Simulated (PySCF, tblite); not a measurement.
**C8H16: infrared bands and NMR shifts**

Aim: predict the infrared bands and NMR shifts of C8H16 (`CC(C)C1CCCC1`).

Computed with tblite 0.8.0 and PySCF 2.14.0, with density-fitted response routines of our own, on a single molecule in the gas phase. Atoms are numbered from 0 throughout.

## Step 1: Starting geometry

24 atoms, charge 0, multiplicity 1; geometry from: GFN2-xTB.

Bonds of the start (Å): C0–C1 1.53, C1–C2 1.53, C1–C3 1.53, C3–C4 1.53, C4–C5 1.52, C5–C6 1.53, C6–C7 1.54, C7–C3 1.54, C0–H8 1.09, C0–H9 1.09, C0–H10 1.09, C1–H11 1.10, C2–H12 1.09, C2–H13 1.09, C2–H14 1.09, C3–H15 1.10, C4–H16 1.09, C4–H17 1.09, C5–H18 1.09, C5–H19 1.09, C6–H20 1.09, C6–H21 1.09, C7–H22 1.09, C7–H23 1.09.

## Step 2: Vibrational analysis with GFN2-xTB

The job: settings as JSON, then the geometry in Å.

```
{"job": {"kind": "ir", "xc": "GFN2-xTB", "basis": "xTB"}, "charge": 0, "multiplicity": 1}
C     -2.091575     0.346012     1.280280
C     -1.320803    -0.327042     0.145001
C     -2.143570    -0.255514    -1.140830
C      0.052030     0.332025    -0.033549
C      0.857735    -0.205291    -1.222455
C      2.295404     0.153220    -0.866244
C      2.377141    -0.205646     0.615759
C      0.986344     0.129791     1.180053
H     -2.271511     1.392446     1.041809
H     -3.053121    -0.140851     1.427668
H     -1.538874     0.297588     2.214677
H     -1.169376    -1.382261     0.401456
H     -2.230995     0.775716    -1.476509
H     -3.144731    -0.644865    -0.968270
H     -1.684864    -0.839556    -1.933928
H     -0.106749     1.404986    -0.185364
H      0.752303    -1.290293    -1.281757
H      0.543756     0.229124    -2.169924
H      2.454459     1.224310    -1.004365
H      3.027160    -0.383633    -1.468600
H      2.577389    -1.273123     0.720833
H      3.170948     0.335445     1.129361
H      1.021708     1.031021     1.791353
H      0.628057    -0.683845     1.811102
```

**Question.** This job is followed by: GIAO PBE0/pcSseg-1 NMR shielding, non-relativistic, gas phase. What will the session give for the following? strongest single infrared mode (GFN2-xTB); zero-point energy (GFN2-xTB); ¹³C shifts against TMS (PBE0/pcSseg-1, means over atoms taken as alike); ¹H shifts against TMS (PBE0/pcSseg-1, means over atoms taken as alike).

The runs gave:

```
                                                               quantity                                                  value
                              strongest single infrared mode (GFN2-xTB)                                  2994 cm⁻¹, 144 km/mol
                                           zero-point energy (GFN2-xTB)                                         140.2 kcal/mol
¹³C shifts against TMS (PBE0/pcSseg-1, means over atoms taken as alike)                       51.4, 40.6, 35.1, 30.2, 24.7 ppm
 ¹H shifts against TMS (PBE0/pcSseg-1, means over atoms taken as alike)           1.89, 1.66, 1.61, 1.24, 1.09, 1.04, 0.96 ppm
                               measured, and computed on the same scale  C3 δ 47.4, 51.4; C4 δ 30.0, 35.1; C5 δ 24.7, 30.2 ppm
```

**Reading.** No mode is imaginary among the 66: a minimum at this level. The strongest single mode, at 2994 cm⁻¹, moves mainly H20, H23 and H18. Unscaled tight-binding wavenumbers are off by several per cent, some by more. Its intensities can rank the bands wrongly. At PBE0/pcSseg-1: Shielding is most anisotropic at C3 (span 50 ppm, paramagnetic term -114 ppm). 3 measured ¹³C shifts can be compared: mean absolute error 4.9 ppm, mean signed error +4.9 ppm. Vibration, temperature and solvent are missing from the calculation, and it holds one conformer, so part of the miss against the measured shifts is not the functional's.

**Sources of the measured values.**

From Pretsch, Buehlmann, Badertscher, Structure Determination of Organic Compounds, 4th ed. (2009), for a solution: ¹³C shift of C3 against TMS 47.4 ppm; ¹³C shift of C4, C7 against TMS 30 ppm; ¹³C shift of C5, C6 against TMS 24.7 ppm.

Timing: one of the runs behind this, the PBE0/pcSseg-1 NMR shielding run (24 atoms in its input), took 77 s (wall time) on one thread (processor not recorded).
